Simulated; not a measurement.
**CdF2: an energy map of one atom**

This session takes CdF2 and sets out to map the energy of atom 1 (Cd) over a plane.

Method: DFT r2SCAN, scalar-relativistic, plane waves, PAW.

**1. The system as given**

It takes space group Fm-3m (No. 225, cubic). The conventional cell has a = 5.388 Å, b = 5.388 Å, c = 5.388 Å, α = 90.00°, β = 90.00°, γ = 90.00°. Around Cd (site symmetry m-3m) lie 8 F at 2.33 Å. F (site symmetry -43m) has 4 Cd at 2.33 Å in its first shell of neighbours.

As a file:

```cif
data_structure
_symmetry_space_group_name_H-M 'Fm-3m'
_symmetry_Int_Tables_number 225
_cell_length_a 5.3880
_cell_length_b 5.3880
_cell_length_c 5.3880
_cell_angle_alpha 90.000
_cell_angle_beta 90.000
_cell_angle_gamma 90.000
_cell_volume 156.42
loop_
_atom_site_label
_atom_site_type_symbol
_atom_site_symmetry_multiplicity
_atom_site_Wyckoff_symbol
_atom_site_fract_x
_atom_site_fract_y
_atom_site_fract_z
_atom_site_occupancy
Cd1 Cd 4 a 0.00000 0.00000 0.00000 1
F1 F 8 c 0.25000 0.75000 0.75000 1
```

No relaxation comes first: the listed cell is the starting point.

**2. Zero of energy**

Reference values: F = -9889.3781 eV; pressure 0.03 GPa; largest force 0.000 eV/Å; gap on the mesh 3.79 eV. It was computed beforehand with the settings of the runs below.

**3. Next: an energy map of one atom**

Atom 1 (Cd) is moved by p along (0.000, 1.000, 0.000) and q along (0.000, 0.000, 1.000) (Å), all else fixed; its images in the other cells move with it. Points alike by symmetry are run once.

**4. p = -0.600, q = -0.600**

Input file input.yaml:

```yaml
crystal:
  lattice:
    - [0.0, 2.694, 2.694]
    - [2.694, 0.0, 2.694]
    - [2.694, 2.694, 0.0]
  atoms:
    - { symbol: Cd, position: [-0.2227171492, 0.0, 0.0] }
    - { symbol: F, position: [0.25, 0.25, 0.25] }
    - { symbol: F, position: [0.75, 0.75, 0.75] }
basis:
  ecutwfc: 500
kpoints:
  mp_grid: { grid: [8, 8, 8] }
hamiltonian:
  xc: r2scan
scf:
  occupations: { method: gaussian, width: 0.05 }
output:
  forces: true
  stress: true
  eigenvalues: true
```

On the command line:

```console
dft run input.yaml --threads 1 --pin off --max-ram 2560MiB --backend cpu --events-out ev --progress --plain --runs-dir out
```

The log of the run (excerpt; [...] marks lines left out):

```text
Warning: RAYON_NUM_THREADS=1 ignored (pool sized by the plan → 1); use --threads N
[...]
Pseudopotentials: kind: paw
Pseudopotential: Cd, paw, valence charge 20, recommended cutoff 500 eV (meta_gga), Cd.paw
Pseudopotential: F, paw, valence charge 7, recommended cutoff 500 eV (meta_gga), F.paw
Functional definition: r2SCAN
[...]
Crystal: 3 atoms, lattice volume = 39.104 Å³
Basis set: ecut = 500 eV, 965 PW (Γ), exchange–correlation on 120×120×120 points (64 copies of the dense FFT grid, shifted against one another)
Bands: 21, of which v1, the nominal top of the filled ones, is band 17 counted from 1 (16 counted from 0)
Symmetry: 4 space group operations
Space group: Imm2 (ITA 44), of the structure as read, at distance tolerance 3.4e-5 Å
k-points: 95 of 512 (time reversal used)
[...]
SCF iter   1: F=—  HF=-9885.002744 eV  |F-HF|=—  |Δ(HF+E_count)|=         —  Δρ=1.26e-2  dr2=4.27e-2  dr2_τ=1.52e-1  ethr=1.77e-3  ⟨swp⟩=6.4  Hψ=9140  notcnv=0
[...]
SCF iter   7: F=-9885.064537 eV  HF=-9885.064537 eV  |F-HF|=5.46e-9  |Δ(HF+E_count)|=   1.05e-7  Δρ=8.91e-6  dr2=1.50e-8  dr2_τ=1.63e-9  ethr=2.94e-10  ⟨swp⟩=5.0  Hψ=8233  notcnv=0
[...]
SCF converged after 7 iterations
Free energy (F): -9885.064537 eV
[...]
E sigma→0 (E₀):  -9885.064537 eV
Fermi energy:    8.801762 eV
[...]
--- Forces (eV/Å), atoms counted from 1 ---
  atom   1  Cd     0.00000000    10.79038943    10.79038943
  atom   2  F     10.03498145    -5.39519397    -5.39519397
  atom   3  F    -10.03498145    -5.39519397    -5.39519397
[...]
--- Stress (GPa, compression-positive) ---
      112.066284       0.000000      -0.000000
        0.000000      33.099793      33.062823
       -0.000000      33.062823      33.099793
  P = ⅓ Tr σ = 59.4220 GPa (594.220 kbar)
--- Band table (eV; the first three rows and the last of 95) ---
  k-point 0: bands = ["-94.8421", "-55.1264", "-55.0936", "-55.0914", "-16.8846", "-16.1202", "-0.3812", "-0.1824", "-0.1791", "0.5613", "0.6900", "3.7300", "4.7616", "5.6541", "5.7252", "6.0752", "6.5255", "10.0176", "19.3457", "21.3192", "21.4918"]
[...]
```

Run time: 16 s. Hardware: 1 thread of Arm Neoverse V1, shared host; peak memory 0.49 GiB.

**5. At p = -0.600, q = 0.000**

Edit input.yaml of step 4 so:

```diff
@@ -6,3 +6,3 @@
   atoms:
-    - { symbol: Cd, position: [-0.2227171492, 0.0, 0.0] }
+    - { symbol: Cd, position: [-0.1113585746, 0.1113585746, -0.1113585746] }
     - { symbol: F, position: [0.25, 0.25, 0.25] }
```

On the command line:

```console
dft run input.yaml --threads 1 --pin off --max-ram 2560MiB --backend cpu --events-out ev --progress --plain --runs-dir out
```

The log of the run (excerpt; [...] marks lines left out):

```text
Warning: RAYON_NUM_THREADS=1 ignored (pool sized by the plan → 1); use --threads N
[...]
[... 4 set-up lines as earlier in the session ...]
[...]
Crystal: 3 atoms, lattice volume = 39.104 Å³
Basis set: ecut = 500 eV, 965 PW (Γ), exchange–correlation on 120×120×120 points (64 copies of the dense FFT grid, shifted against one another)
Bands: 21, of which v1, the nominal top of the filled ones, is band 17 counted from 1 (16 counted from 0)
Symmetry: 8 space group operations
Space group: I4mm (ITA 107), of the structure as read, at distance tolerance 3.4e-5 Å
k-points: 59 of 512 (time reversal used)
[...]
SCF iter   1: F=—  HF=-9888.405197 eV  |F-HF|=—  |Δ(HF+E_count)|=         —  Δρ=1.18e-2  dr2=3.77e-2  dr2_τ=9.15e-2  ethr=1.77e-3  ⟨swp⟩=5.8  Hψ=5216  notcnv=0
[...]
SCF iter   7: F=-9888.447489 eV  HF=-9888.447489 eV  |F-HF|=4.37e-11  |Δ(HF+E_count)|=   6.26e-8  Δρ=3.92e-6  dr2=2.66e-9  dr2_τ=5.08e-10  ethr=2.94e-10  ⟨swp⟩=5.0  Hψ=5074  notcnv=0
[...]
SCF converged after 7 iterations
Free energy (F): -9888.447489 eV
[...]
E sigma→0 (E₀):  -9888.447489 eV
Fermi energy:    8.328535 eV
[...]
--- Forces (eV/Å), atoms counted from 1 ---
  atom   1  Cd    -0.00000000     2.92776731     0.00000000
  atom   2  F      0.00000000    -1.46391901    -0.00000000
  atom   3  F      0.00000000    -1.46391901     0.00000000
[...]
--- Stress (GPa, compression-positive) ---
       24.734285      -0.000000       0.000000
       -0.000000       5.927546       0.000000
        0.000000       0.000000      24.734285
  P = ⅓ Tr σ = 18.4654 GPa (184.654 kbar)
--- Band table (eV; the first three rows and the last of 59) ---
  k-point 0: bands = ["-94.8611", "-55.1728", "-55.0340", "-55.0340", "-16.3529", "-15.4260", "0.0647", "0.0647", "0.7644", "1.0713", "1.6126", "4.6671", "4.6671", "4.9902", "4.9902", "5.3683", "5.5529", "9.8752", "19.6640", "20.6638", "20.6638"]
[...]
```

It took 11 s on 1 thread of Arm Neoverse V1, shared host; peak memory 0.46 GiB.

**6. Point p = -0.600, q = -0.300**

Edit input.yaml of step 5 so:

```diff
@@ -6,3 +6,3 @@
   atoms:
-    - { symbol: Cd, position: [-0.1113585746, 0.1113585746, -0.1113585746] }
+    - { symbol: Cd, position: [-0.1670378619, 0.0556792873, -0.0556792873] }
     - { symbol: F, position: [0.25, 0.25, 0.25] }
@@ -21 +21,5 @@
   eigenvalues: true
+  write_density: true
+  write_potential: true
+  elf: true
+  volumetric_format: npy
```

On the command line:

```console
dft run input.yaml --threads 1 --pin off --max-ram 2560MiB --backend cpu --events-out ev --progress --plain --runs-dir out
```

The log of the run:

```text
[... 35 lines left out ...]
SCF 1 converged in 7 iterations: F = -9887.591222 eV  dr2 = 6.85e-9
SCF converged after 7 iterations
Free energy (F): -9887.591222 eV
Harris-Foulkes:  -9887.591222 eV  (|F-HF|=1.52e-9)
Internal energy: -9887.591222 eV  (E = F + TS)
E sigma→0 (E₀):  -9887.591222 eV
Fermi energy:    8.415235 eV
--- Per-component energies (eV) ---
  E_band       = -521.088919
  E_kinetic    = 928.925077
  E_local      = -4428.539701  (includes V_loc(G=0)·N_el)
  E_nonlocal   = 185.559480
  E_hartree    = 1972.075171
  E_xc         = -327.440212
  E_vxc        = -478.298303  (∫ρ·V_xc dr)
  E_paw        = -4516.694558  (= ΣΔE_a)
  E_vpaw       = -706.595981  (= ΣTr[D̂ρ^β])
  E_aug_tail   = 0.002271  (compensation charges beyond the density's cutoff)
  E_vtau       = 33.711349  (kinetic-family band-sum trace: ∫τ·v_τ [+ j·A + Jᵃ·Aᵃ] dr)
  E_ewald      = -3700.851194
  E_core_change = -0.627554  (= ΣΔE_core)
  E_smearing   = -0.000000  (= −TS)
  E_closure    = -0.000000  (closes the sum)
  Σ components = -9887.591222   (vs F -9887.591222, Δ=0.00e0)
--- Forces (eV/Å), atoms counted from 1 ---
  atom   1  Cd     0.00000000     4.88866823     5.72419885
  atom   2  F      3.85932182    -2.44435067    -2.86208075
  atom   3  F     -3.85932182    -2.44435067    -2.86208075
  max |Σ_I F_I| component: 3.73e-5 eV/Å
--- Stress (GPa, compression-positive) ---
       46.163400       0.000000       0.000000
        0.000000      12.693670      17.613305
        0.000000      17.613303      29.091084
  P = ⅓ Tr σ = 29.3161 GPa (293.161 kbar)
--- Band table (eV; the first three rows and the last of 150) ---
  k-point 0: bands = ["-94.8399", "-55.1404", "-55.0452", "-55.0236", "-16.4927", "-15.6213", "-0.0440", "-0.0010", "0.4410", "0.9641", "1.2401", "4.3537", "4.8545", "5.2454", "5.2555", "5.6149", "5.7628", "9.8829", "19.4887", "20.8693", "20.9823"]
  k-point 1: bands = ["-94.8399", "-55.1406", "-55.0454", "-55.0238", "-16.4492", "-15.6465", "-0.2131", "0.0558", "0.7459", "0.9793", "1.1904", "4.2888", "4.6550", "4.9440", "5.1824", "5.4430", "5.9940", "10.3949", "18.5025", "20.7736", "21.7753"]
  k-point 2: bands = ["-94.8399", "-55.1410", "-55.0459", "-55.0244", "-16.3308", "-15.7201", "-0.3285", "0.1913", "0.9420", "1.0823", "1.2801", "3.8648", "4.1522", "4.8108", "5.1041", "5.2079", "6.0601", "11.6069", "17.1700", "21.3100", "22.3698"]
  k-point 149: bands = ["-94.8398", "-55.1412", "-55.0484", "-55.0254", "-16.0605", "-15.8253", "-0.0805", "0.1802", "0.6052", "1.1387", "1.5744", "2.4548", "3.6339", "4.2416", "5.2601", "5.3198", "6.9248", "14.6640", "16.5443", "17.5064", "22.1186"]
```

Wall time 32 s (1 thread of Arm Neoverse V1, shared host); peak memory 0.52 GiB.

The maps below are laid out on this run's own conventional cell (a, b, c = 5.388, 5.388, 3.810 Å).

Density in a lattice plane of the grid's cell (edges 5.39 and 5.39 Å, at 0.500 of the third edge), which holds F.

Ten even steps from '0' (0.02 e/Å³) to '9' (14.05 e/Å³):
```
000000011000000000000000
000000000000000000000000
210000000001210000000001
652000000025652000000025
973100000137973100000137
652000000025652000000025
210000000001210000000011
000000000000000000000000
000000000000000000011000
000000000000000000111100
000000000000000000011000
000000000000000000000000
210000000001210000000001
652000000025652000000025
973100000137973100000137
652000000025652000000025
210000000011210000000001
000000000000000000000000
000000011000000000000000
000000111100000000000000
```
Columns run along the first of these edges and rows up along the second, over one cell in 24 and 20 even steps from the bottom left corner. Atoms in the plane (fractional): F at (1.00, 0.75), F at (0.50, 0.25), F at (1.00, 0.25), F at (0.50, 0.75).

ELF in the same plane.

Ten even steps from ' ' (0.01) to '@' (0.81):
```
::::..  ..--======--......::....          ..::::
%%##==..  ..----::..::==**##**++::      ::++##%%
@@@@@@++..  ......--**@@@@@@@@%%==..  ..==%%@@@@
##%%@@%%==..  ..--##@@%%##%%@@@@**..  ..++@@@@%%
==##@@@@**..  ..++@@@@##==##@@@@**..  ..++@@@@##
##%%@@@@**..  ..++@@@@%%##%%@@%%==..  ..--##@@%%
@@@@@@%%==..  ..==%%@@@@@@@@%%++..  ......--##@@
####**++::      ::++##%%%%##==..  ..----::..::==
..::....          ..::::::::..  ..--======--....
                                ::--++++++==::..
..::....          ..::::::::..  ..--======--....
**##**++::      ::++##%%%%##==..  ..----::..::==
@@@@@@%%==..  ..==%%@@@@@@@@@@++..  ......--**@@
##%%@@@@**..  ..++@@@@%%##%%@@%%==..  ..--##@@%%
==##@@@@**..  ..++@@@@##==##@@@@**..  ..++@@@@##
##%%@@%%==..  ..--##@@%%##%%@@@@**..  ..++@@@@%%
@@@@%%++..  ......--##@@@@@@@@%%==..  ..==%%@@@@
%%##==..  ..----::..::==####**++::      ::++##%%
::::..  ..--======--......::....          ..::::
        ::--++++++==::..                        
```
Columns run along the first of these edges and rows up along the second, over one cell in 24 and 20 even steps from the bottom left corner. Atoms in the plane (fractional): F at (1.00, 0.75), F at (0.50, 0.25), F at (1.00, 0.25), F at (0.50, 0.75).

Both are smooth fields of the valence electrons: close to the nuclei they are not physical.

The highest ELF values outside the cores: 0.82 beside F, off the lines to its neighbours, 0.6 Å from F; 0.82 in the shell around F, 0.5 Å from F.

**7. At p = -0.300, q = 0.000**

Edit input.yaml of step 6 so:

```diff
@@ -6,3 +6,3 @@
   atoms:
-    - { symbol: Cd, position: [-0.1670378619, 0.0556792873, -0.0556792873] }
+    - { symbol: Cd, position: [-0.0556792873, 0.0556792873, -0.0556792873] }
     - { symbol: F, position: [0.25, 0.25, 0.25] }
```

On the command line:

```console
dft run input.yaml --threads 1 --pin off --max-ram 2560MiB --backend cpu --events-out ev --progress --plain --runs-dir out
```

The log of the run (excerpt; [...] marks lines left out):

```text
[...]
SCF converged after 7 iterations
Free energy (F): -9889.140259 eV
[...]
E sigma→0 (E₀):  -9889.140259 eV
Fermi energy:    7.864169 eV
[...]
--- Forces (eV/Å), atoms counted from 1 ---
  atom   1  Cd    -0.00000000     1.58600989     0.00000000
  atom   2  F      0.00000000    -0.79305806    -0.00000000
  atom   3  F      0.00000000    -0.79305806     0.00000000
[...]
--- Stress (GPa, compression-positive) ---
        6.385996      -0.000000       0.000000
       -0.000000       2.324835      -0.000000
        0.000000       0.000000       6.385996
  P = ⅓ Tr σ = 5.0323 GPa (50.323 kbar)
--- Band table (eV; the first three rows and the last of 59) ---
  k-point 0: bands = ["-94.9965", "-55.2317", "-55.1905", "-55.1905", "-16.1311", "-15.1093", "0.1537", "0.1537", "0.3588", "1.2874", "1.5009", "4.8365", "4.8365", "5.1616", "5.2994", "5.2994", "5.4014", "9.7056", "19.5459", "19.8248", "19.8248"]
[...]
```

Wall time 13 s (1 thread of Arm Neoverse V1, shared host); peak memory 0.45 GiB.

The maps below are laid out on this run's own conventional cell (a, b, c = 3.810, 3.810, 5.388 Å).

Density in a lattice plane of the grid's cell (edges 3.81 and 5.39 Å, at 0.000 of the third edge), which holds Cd and F.

Values in e/Å³, 12 rows by 8 columns:
```
23.54  9.50  0.66  0.31  0.47  0.31  0.66  9.49
 6.34  2.57  0.44  1.76  5.04  1.74  0.44  2.57
 0.40  0.25  0.37  4.44 13.99  4.45  0.37  0.25
 0.05  0.06  0.19  1.65  5.05  1.67  0.19  0.06
 0.01  0.02  0.06  0.24  0.46  0.24  0.06  0.02
 0.01  0.01  0.03  0.07  0.10  0.07  0.03  0.01
 0.01  0.02  0.06  0.25  0.47  0.25  0.06  0.02
 0.02  0.03  0.18  1.68  5.04  1.67  0.18  0.03
 0.04  0.06  0.31  4.49 14.00  4.49  0.31  0.06
 0.20  0.15  0.23  1.70  5.06  1.71  0.23  0.15
 2.86  1.21  0.22  0.28  0.46  0.28  0.22  1.21
18.22  7.34  0.54  0.11  0.10  0.11  0.54  7.34
```
Columns run along the first of these edges and rows up along the second, over one cell in 8 and 12 even steps from the bottom left corner. Atoms in the plane (fractional): Cd at (0.00, 0.94), F at (0.50, 0.25), F at (0.50, 0.75).

ELF in the same plane.

Ten even steps from ' ' (0.00) to '@' (0.91):
```
@@%%**==::  ..::::::..  ::==**%%
%%%%**==....==**##**==....==**%%
****==::  --##%%%%%%##--  ::==**
====::....**%%##**##%%**....::==
::::..  --%%%%**==**%%%%--  ..::
..    ..==##%%%%####%%##==..    
        --**%%%%%%%%%%**--      
        ..==++######++==..      
          ....::::::....        
                                
          ....::::::....        
        ::==++####**++==::      
      ..==**%%%%%%%%%%**==..    
      ::++%%%%##**##%%%%++::    
      ::**%%%%**==**%%%%**::    
      ..==%%%%%%##%%%%%%==..    
....    ..++%%%%%%%%%%++..    ..
----::..  ..++######==..  ..::--
**++==--..  ..::::::..  ..--==++
%%##**==::              ::==**##
```
Columns run along the first of these edges and rows up along the second, over one cell in 16 and 20 even steps from the bottom left corner. Atoms in the plane (fractional): Cd at (0.00, 0.94), F at (0.50, 0.25), F at (0.50, 0.75).

Both are smooth fields of the valence electrons: close to the nuclei they are not physical.

Outside the cores ELF peaks at 0.82 in the shell around F, 0.6 Å from F.

**8. At p = -0.300, q = -0.300**

Edit input.yaml of step 7 so:

```diff
@@ -6,3 +6,3 @@
   atoms:
-    - { symbol: Cd, position: [-0.0556792873, 0.0556792873, -0.0556792873] }
+    - { symbol: Cd, position: [-0.1113585746, 0.0, 0.0] }
     - { symbol: F, position: [0.25, 0.25, 0.25] }
@@ -21,5 +21 @@
   eigenvalues: true
-  write_density: true
-  write_potential: true
-  elf: true
-  volumetric_format: npy
```

On the command line:

```console
dft run input.yaml --threads 1 --pin off --max-ram 2560MiB --backend cpu --events-out ev --progress --plain --runs-dir out
```

The log of the run (excerpt; [...] marks lines left out):

```text
Warning: RAYON_NUM_THREADS=1 ignored (pool sized by the plan → 1); use --threads N
[...]
[... 4 set-up lines as earlier in the session ...]
[...]
Crystal: 3 atoms, lattice volume = 39.104 Å³
Basis set: ecut = 500 eV, 965 PW (Γ), exchange–correlation on 120×120×120 points (64 copies of the dense FFT grid, shifted against one another)
Bands: 21, of which v1, the nominal top of the filled ones, is band 17 counted from 1 (16 counted from 0)
[... 2 set-up lines as earlier in the session ...]
k-points: 95 of 512 (time reversal used)
[...]
SCF iter   1: F=—  HF=-9888.706163 eV  |F-HF|=—  |Δ(HF+E_count)|=         —  Δρ=1.11e-2  dr2=3.45e-2  dr2_τ=8.59e-2  ethr=1.77e-3  ⟨swp⟩=5.9  Hψ=8347  notcnv=0
[...]
SCF iter   7: F=-9888.744437 eV  HF=-9888.744437 eV  |F-HF|=1.16e-9  |Δ(HF+E_count)|=   5.17e-8  Δρ=4.90e-6  dr2=5.34e-9  dr2_τ=9.03e-10  ethr=2.94e-10  ⟨swp⟩=5.0  Hψ=8204  notcnv=0
[...]
SCF converged after 7 iterations
Free energy (F): -9888.744437 eV
[...]
E sigma→0 (E₀):  -9888.744437 eV
Fermi energy:    7.949279 eV
[...]
--- Forces (eV/Å), atoms counted from 1 ---
  atom   1  Cd     0.00000000     2.63707093     2.63707093
  atom   2  F      1.52098396    -1.31856456    -1.31856456
  atom   3  F     -1.52098396    -1.31856456    -1.31856456
[...]
--- Stress (GPa, compression-positive) ---
       16.460320       0.000000      -0.000000
        0.000000       9.150441       9.544434
       -0.000000       9.544434       9.150441
  P = ⅓ Tr σ = 11.5871 GPa (115.871 kbar)
--- Band table (eV; the first three rows and the last of 95) ---
  k-point 0: bands = ["-94.9479", "-55.1797", "-55.1680", "-55.1360", "-16.2292", "-15.2496", "0.0734", "0.1977", "0.2438", "1.2165", "1.3677", "4.7116", "5.0109", "5.2475", "5.2725", "5.3730", "5.4850", "9.7321", "19.4382", "20.1123", "20.2191"]
[...]
```

Run time: 16 s. Hardware: 1 thread of Arm Neoverse V1, shared host; peak memory 0.49 GiB.

**9. Results of the scan**

Energy above the undisturbed cell in eV/cell; points alike by symmetry are filled in, and a dash was not computed:

```
 p \ q  -0.600  -0.300  0.000  0.300  0.600
-0.600   4.314   1.787  0.931  1.787  4.314
-0.300   1.787   0.634  0.238  0.634  1.787
 0.000   0.931   0.238  0.000  0.238  0.931
 0.300   1.787   0.634  0.238  0.634  1.787
 0.600   4.314   1.787  0.931  1.787  4.314
```

Pressure in GPa:

| p \ q | -0.600 | -0.300 | 0.000 | 0.300 | 0.600 |
| --- | --- | --- | --- | --- | --- |
| -0.600 | 59.4 | 29.3 | 18.5 | 29.3 | 59.4 |
| -0.300 | 29.3 | 11.6 | 5.0 | 11.6 | 29.3 |
| 0.000 | 18.5 | 5.0 | 0.0 | 5.0 | 18.5 |
| 0.300 | 29.3 | 11.6 | 5.0 | 11.6 | 29.3 |
| 0.600 | 59.4 | 29.3 | 18.5 | 29.3 | 59.4 |

Gap on the mesh in eV:

```
 p \ q  -0.600  -0.300  0.000  0.300  0.600
-0.600    2.43    2.94   3.09   2.94   2.43
-0.300    2.94    3.57   3.68   3.57   2.94
 0.000    3.09    3.68   3.79   3.68   3.09
 0.300    2.94    3.57   3.68   3.57   2.94
 0.600    2.43    2.94   3.09   2.94   2.43
```

**10. Summary of results**

| quantity | value |
| --- | --- |
| highest point | 4.314 eV/cell at (p, q) = (-0.600, -0.600) |
| lowest point away from the origin | 0.238 eV/cell at (-0.300, 0.000) |

What this shows: No computed point lies below the origin. The gap on the mesh runs from 2.43 to 3.79 eV over the map. Where forces pass 15 eV/Å atoms stand far too close, the PAW spheres overlap strongly and those numbers are rough.

These are semilocal Kohn-Sham gaps, which aren't the measured quantity. Such gaps usually fall short of the measured ones.
